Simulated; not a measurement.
# Hf2N2O: a strain scan, part 2 of 2

Aim: for Hf2N2O, see how energy and stress answer to the strain pattern (1, 1, 0, 0, 0, 0).

DFT r2SCAN, scalar-relativistic, plane waves, PAW. The steps go on from the part before.

### 7 Point ε = 0.0375

File input.yaml:

```yaml
crystal:
  lattice:
    - [4.8496121754, -2.8566983691, 0.0047870894]
    - [4.8496121754, 2.8566983691, 0.0047870894]
    - [-3.3256205195, 0.0, 4.8742091766]
  atoms:
    - { symbol: Hf, position: [0.670925521, 0.1338916519, 0.4276062996] }
    - { symbol: Hf, position: [0.8493141677, 0.3712571292, 0.0706850539] }
    - { symbol: Hf, position: [0.1338916519, 0.670925521, 0.9276062996] }
    - { symbol: Hf, position: [0.3712571292, 0.8493141677, 0.5706850539] }
    - { symbol: "N", position: [0.0418469419, 0.94767676, 0.7355854171] }
    - { symbol: "N", position: [0.94767676, 0.0418469419, 0.2355854171] }
    - { symbol: "N", position: [0.545976385, 0.7458395029, 0.2527505521] }
    - { symbol: "N", position: [0.7458395029, 0.545976385, 0.7527505521] }
    - { symbol: O, position: [0.2513998533, 0.4418700871, 0.2633716773] }
    - { symbol: O, position: [0.4418700871, 0.2513998533, 0.7633716773] }
basis:
  ecutwfc: 500
kpoints:
  mp_grid: { grid: [6, 6, 6] }
hamiltonian:
  xc: r2scan
scf:
  occupations: { method: gaussian, width: 0.05 }
output:
  forces: true
  stress: true
  eigenvalues: true
```

On the command line:

```sh
$ dft run input.yaml --threads 2 --pin off --max-ram 5120MiB --backend cpu --events-out ev --progress --plain --runs-dir out
```

Log, shortened:

```text
[...]
SCF converged after 9 iterations
Free energy (F): -65626.816513 eV
[...]
E sigma→0 (E₀):  -65626.816513 eV
Fermi energy:    15.611631 eV
[...]
--- Forces (eV/Å), atoms counted from 1 ---
  atom   1  Hf     0.31201562    -0.39009553     0.00250061
  atom   2  Hf     0.03623925     0.04676149     0.06011999
  atom   3  Hf     0.31201562     0.39009553     0.00250061
  atom   4  Hf     0.03623925    -0.04676149     0.06011999
  atom   5  N     -0.13435647     0.00772850     0.02631298
  atom   6  N     -0.13435647    -0.00772850     0.02631298
  atom   7  N     -0.13133169     0.02610547    -0.06886847
  atom   8  N     -0.13133169    -0.02610547    -0.06886847
[...]
--- Stress (GPa, compression-positive) ---
      -18.788466      -0.000000      -0.150827
       -0.000000     -20.060100       0.000000
       -0.150828       0.000000      -8.646051
  P = ⅓ Tr σ = -15.8315 GPa (-158.315 kbar)
--- Band table (eV; the first three rows and the last of 68) ---
[...]
```

Wall time 66 s (2 threads of Intel Xeon at 2.70GHz, shared host); peak memory 1.2 GiB.

### 8 Point ε = 0.1500

input.yaml: that of step 7 with these lines changed.

```diff
@@ -2,5 +2,5 @@
   lattice:
-    - [4.8496121754, -2.8566983691, 0.0047870894]
-    - [4.8496121754, 2.8566983691, 0.0047870894]
-    - [-3.3256205195, 0.0, 4.8742091766]
+    - [5.3754737365, -3.1664608429, 0.0047870894]
+    - [5.3754737365, 3.1664608429, 0.0047870894]
+    - [-3.6862299734, 0.0, 4.8742091766]
   atoms:
```

On the command line:

```sh
$ dft run input.yaml --threads 2 --pin off --max-ram 5120MiB --backend cpu --events-out ev --progress --plain --runs-dir out
```

Log, shortened:

```text
Warning: RAYON_NUM_THREADS=2 ignored (pool sized by the plan → 2); use --threads N
[...]
Pseudopotentials: kind: paw
Pseudopotential: Hf, paw, valence charge 26, recommended cutoff 500 eV (meta_gga), Hf.paw
Pseudopotential: N, paw, valence charge 5, recommended cutoff 500 eV (meta_gga), N.paw
Pseudopotential: O, paw, valence charge 6, recommended cutoff 500 eV (meta_gga), O.paw
Functional definition: r2SCAN
[...]
Crystal: 10 atoms, lattice volume = 166.042 Å³
Basis set: ecut = 500 eV, 4201 PW (Γ), exchange–correlation on 192×192×180 points (64 copies of the dense FFT grid, shifted against one another)
Bands: 82, of which v1, the nominal top of the filled ones, is band 68 counted from 1 (67 counted from 0)
Symmetry: 2 space group operations
Space group: Cc (ITA 9), of the structure as read, at distance tolerance 5.5e-5 Å
k-points: 68 of 216 (time reversal used)
[...]
SCF converged after 9 iterations
Free energy (F): -65619.686197 eV
[...]
E sigma→0 (E₀):  -65619.686197 eV
Fermi energy:    11.886271 eV
[...]
--- Forces (eV/Å), atoms counted from 1 ---
  atom   1  Hf     1.04140984    -1.28459804     0.34026861
  atom   2  Hf     0.29268907     0.25097161    -0.14337577
  atom   3  Hf     1.04140984     1.28459804     0.34026861
  atom   4  Hf     0.29268907    -0.25097161    -0.14337577
  atom   5  N     -0.44314937     0.39674705    -0.07238839
  atom   6  N     -0.44314937    -0.39674705    -0.07238839
  atom   7  N     -0.81569631     0.34579956    -0.14768167
  atom   8  N     -0.81569631    -0.34579956    -0.14768167
[...]
--- Stress (GPa, compression-positive) ---
      -46.672557       0.000000      -0.495381
        0.000000     -49.715290       0.000000
       -0.495384       0.000000     -18.487239
  P = ⅓ Tr σ = -38.2917 GPa (-382.917 kbar)
--- Band table (eV; the first three rows and the last of 68) ---
[...]
```

Wall time 70 s (2 threads of Intel Xeon at 2.70GHz, shared host); peak memory 1.3 GiB.

### 9 At ε = -0.1125

input.yaml: that of step 8 with these lines changed.

```diff
@@ -2,5 +2,5 @@
   lattice:
-    - [5.3754737365, -3.1664608429, 0.0047870894]
-    - [5.3754737365, 3.1664608429, 0.0047870894]
-    - [-3.6862299734, 0.0, 4.8742091766]
+    - [4.1484634271, -2.4436817374, 0.0047870894]
+    - [4.1484634271, 2.4436817374, 0.0047870894]
+    - [-2.8448079143, 0.0, 4.8742091766]
   atoms:
```

On the command line:

```sh
$ dft run input.yaml --threads 2 --pin off --max-ram 5120MiB --backend cpu --events-out ev --progress --plain --runs-dir out
```

Log, shortened:

```text
Warning: RAYON_NUM_THREADS=2 ignored (pool sized by the plan → 2); use --threads N
[...]
Pseudopotentials: kind: paw
Pseudopotential: Hf, paw, valence charge 26, recommended cutoff 500 eV (meta_gga), Hf.paw
Pseudopotential: N, paw, valence charge 5, recommended cutoff 500 eV (meta_gga), N.paw
Pseudopotential: O, paw, valence charge 6, recommended cutoff 500 eV (meta_gga), O.paw
Functional definition: r2SCAN
[...]
Crystal: 10 atoms, lattice volume = 98.891 Å³
Basis set: ecut = 500 eV, 2503 PW (Γ), exchange–correlation on 144×144×180 points (64 copies of the dense FFT grid, shifted against one another)
Bands: 82, of which v1, the nominal top of the filled ones, is band 68 counted from 1 (67 counted from 0)
Symmetry: 2 space group operations
Space group: Cc (ITA 9), of the structure as read, at distance tolerance 4.6e-5 Å
k-points: 68 of 216 (time reversal used)
[...]
SCF converged after 8 iterations
Free energy (F): -65619.628300 eV
[...]
E sigma→0 (E₀):  -65619.628300 eV
Fermi energy:    22.153836 eV
[...]
--- Forces (eV/Å), atoms counted from 1 ---
  atom   1  Hf    -0.99479230     1.16152890     0.94610544
  atom   2  Hf     0.30810462     0.09263767    -1.19864854
  atom   3  Hf    -0.99479230    -1.16152890     0.94610544
  atom   4  Hf     0.30810462    -0.09263767    -1.19864854
  atom   5  N      0.38353821     0.78568896    -0.39820359
  atom   6  N      0.38353821    -0.78568896    -0.39820359
  atom   7  N     -0.41545892     0.44958498     0.38821359
  atom   8  N     -0.41545892    -0.44958498     0.38821359
[...]
--- Stress (GPa, compression-positive) ---
      108.837501      -0.000000       0.801493
       -0.000000     116.603014      -0.000000
        0.801478      -0.000000      65.100391
  P = ⅓ Tr σ = 96.8470 GPa (968.470 kbar)
--- Band table (eV; the first three rows and the last of 68) ---
[...]
```

It took 45 s on 2 threads of Intel Xeon at 2.70GHz, shared host; peak memory 0.93 GiB.

### 10 Point ε = 0.0750

input.yaml: that of step 9 with these lines changed.

```diff
@@ -2,5 +2,5 @@
   lattice:
-    - [4.1484634271, -2.4436817374, 0.0047870894]
-    - [4.1484634271, 2.4436817374, 0.0047870894]
-    - [-2.8448079143, 0.0, 4.8742091766]
+    - [5.0248993624, -2.959952527, 0.0047870894]
+    - [5.0248993624, 2.959952527, 0.0047870894]
+    - [-3.4458236708, 0.0, 4.8742091766]
   atoms:
@@ -28 +28,5 @@
   eigenvalues: true
+  write_density: true
+  write_potential: true
+  elf: true
+  volumetric_format: npy
```

On the command line:

```sh
$ dft run input.yaml --threads 2 --pin off --max-ram 5120MiB --backend cpu --events-out ev --progress --plain --runs-dir out
```

Log, shortened:

```text
[...]
SCF converged after 9 iterations
Free energy (F): -65625.158253 eV
[...]
E sigma→0 (E₀):  -65625.158253 eV
Fermi energy:    14.345989 eV
[...]
--- Forces (eV/Å), atoms counted from 1 ---
  atom   1  Hf     0.59362214    -0.74041851     0.07856211
  atom   2  Hf     0.10594514     0.10940524     0.03714358
  atom   3  Hf     0.59362214     0.74041851     0.07856211
  atom   4  Hf     0.10594514    -0.10940524     0.03714358
  atom   5  N     -0.25526451     0.09382445     0.01710221
  atom   6  N     -0.25526451    -0.09382445     0.01710221
  atom   7  N     -0.33076637     0.10400664    -0.11398990
  atom   8  N     -0.33076637    -0.10400664    -0.11398990
[...]
--- Stress (GPa, compression-positive) ---
      -32.011131       0.000000      -0.280250
        0.000000     -34.150096       0.000000
       -0.280250       0.000000     -13.947552
  P = ⅓ Tr σ = -26.7029 GPa (-267.029 kbar)
--- Band table (eV; the first three rows and the last of 68) ---
[...]
```

Wall time 88 s (2 threads of Intel Xeon at 2.70GHz, shared host); peak memory 1.3 GiB.

Axes a, b and c in the maps are those of this run's conventional cell (a, b, c = 10.050, 5.920, 5.969 Å).

Density in a lattice plane of the grid's cell (edges 10.05 and 5.92 Å, at 0.253 of the third edge), which holds N and O.

Ten even steps from ' ' (0.05 e/Å³) to '@' (6.67 e/Å³):
```
..                                              
                                ..              
                ::..            ....            
    ..----..    ....  ......          ::++--    
    ::====::        ..--++--          --@@##..  
      ::::            --==--          ..--::    
                        ..                      
        ..                                      
        ....                            ::..    
....          ::++--        ..----..    ....  ..
++--          --@@##..      ::====::        ..--
==--          ..--::          ::::            --
```
Columns run along the first of these edges and rows up along the second, over one cell in 24 and 12 even steps from the bottom left corner. Atoms in the plane (fractional): N at (0.49, 0.55), N at (0.99, 0.05), N at (0.15, 0.60), N at (0.65, 0.10), O at (0.35, 0.10), O at (0.85, 0.60).

ELF in the same plane.

Values, 8 rows by 12 columns:
```
0.66 0.23 0.08 0.04 0.12 0.06 0.05 0.14 0.18 0.05 0.05 0.29
0.11 0.54 0.74 0.13 0.52 0.15 0.56 0.12 0.46 0.09 0.65 0.30
0.14 0.79 0.40 0.50 0.18 0.55 0.71 0.66 0.08 0.56 0.52 0.77
0.08 0.77 0.84 0.57 0.07 0.75 0.42 0.77 0.07 0.52 0.83 0.66
0.05 0.14 0.18 0.05 0.05 0.29 0.66 0.23 0.08 0.04 0.12 0.06
0.56 0.12 0.46 0.09 0.65 0.30 0.11 0.54 0.74 0.13 0.52 0.15
0.71 0.66 0.08 0.56 0.52 0.77 0.14 0.79 0.40 0.50 0.18 0.55
0.42 0.77 0.07 0.52 0.83 0.66 0.08 0.77 0.84 0.57 0.07 0.75
```
Columns run along the first of these edges and rows up along the second, over one cell in 12 and 8 even steps from the bottom left corner. Atoms in the plane (fractional): N at (0.49, 0.55), N at (0.99, 0.05), N at (0.15, 0.60), N at (0.65, 0.10), O at (0.35, 0.10), O at (0.85, 0.60).

Both are smooth fields of the valence electrons: close to the nuclei they are not physical.

Outside the cores ELF peaks at 0.84 in the shell around N, 0.7 Å from N; 0.84 in the shell around O, 0.6 Å from O.

### 11 The scan collected

The scan, with free energies counted from the undisturbed cell:

```tsv
ε	ΔE (meV/atom)	stress on the pattern (GPa)	pressure (GPa)	gap on the mesh (eV)
-0.1500	1513.7	-355.81	155.6	2.76
-0.1125	780.6	-225.44	96.8	2.99
-0.0750	318.3	-127.14	53.8	3.03
0.0000	0.0	0.00	0.0	2.85
0.0375	61.8	38.85	-15.8	2.69
0.0750	227.6	66.16	-26.7	2.49
0.1125	472.2	84.64	-33.9	2.05
0.1500	774.8	96.39	-38.3	1.62
```

### 12 Summary of results

This closing draws on all 2 parts.

```
                                                              quantity     value
slope of the stress at ε = 0, from the points at -0.0750, 0 and 0.0375  1256 GPa
```

What this shows: From the stress slope, C11 + C22 + 2 C12 is about 1256 GPa with the ions clamped; letting the atoms relax could not make it stiffer. The step is wide, so higher orders mix in. The undisturbed cell stays the lowest of the sampled points. Compression costs more than tension: 1513.7 against 774.8 meV/atom at the ends. The gap on the mesh stays between 1.62 and 3.03 eV. Spin-orbit coupling is left out, which matters for the bands of Hf.
